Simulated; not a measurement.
**Zn²⁺ in [Ar] 3d10: an all-electron calculation**

Wanted: eigenvalues, radial structure and energy terms of the zinc ion Zn2+.

Program: a radial shooting solver on a logarithmic mesh, Libxc functionals. Level of theory: Dirac Kohn-Sham, PBEsol, spin-unpolarised, spherical densities, point nucleus. These are calculated values, not measurements, unless marked.

### Step 1. The system

| Quantity | Value |
| --- | --- |
| element | zinc (Z = 30) |
| charge | +2 |
| electrons | 28 |
| configuration | [Ar] 3d10 |

The outer shells:

Zn²⁺
```
[Ar] core
3d [↑↓][↑↓][↑↓][↑↓][↑↓]
```

### Step 2. The run

The run's settings:

```text
Z 30
configuration [Ar] 3d10
relativity Dirac
functional pbe_sol,pbe_sol
spin unpolarised
j_filling energy
nucleus point
c 137.035999084
```

Q: Predict the outcome of this run.

The runs gave:

```
                        quantity                    value
                    total energy      -1793.62797 hartree
exchange-correlation share of it                   3.89 %
                            −T/E                   1.0185
          highest occupied level        3d5/2, -30.688 eV
    most extended occupied level  3d5/2, <r> = 0.882 bohr
 radius at density 0.001 e/bohr³                2.88 bohr
    maxima of the radial density                        3
         ionisation energy, NIST         39.723 (exp.) eV
```

The radial density shows 3 maxima for 3 occupied principal shells. −T/E is 1.018: with relativity the kinetic term as defined here no longer equals −E. Minus the highest eigenvalue, 30.688 eV, is 77 % of the tabulated ionisation energy (39.723 eV); the potential of a semilocal functional falls off too fast, so its top eigenvalue is too shallow. 

**Sources of the measured values.**

From NIST: ionisation energy of Zn²⁺ 39.7233 eV.

Time and hardware: the run behind this took 0.1 s on one thread (processor not recorded).
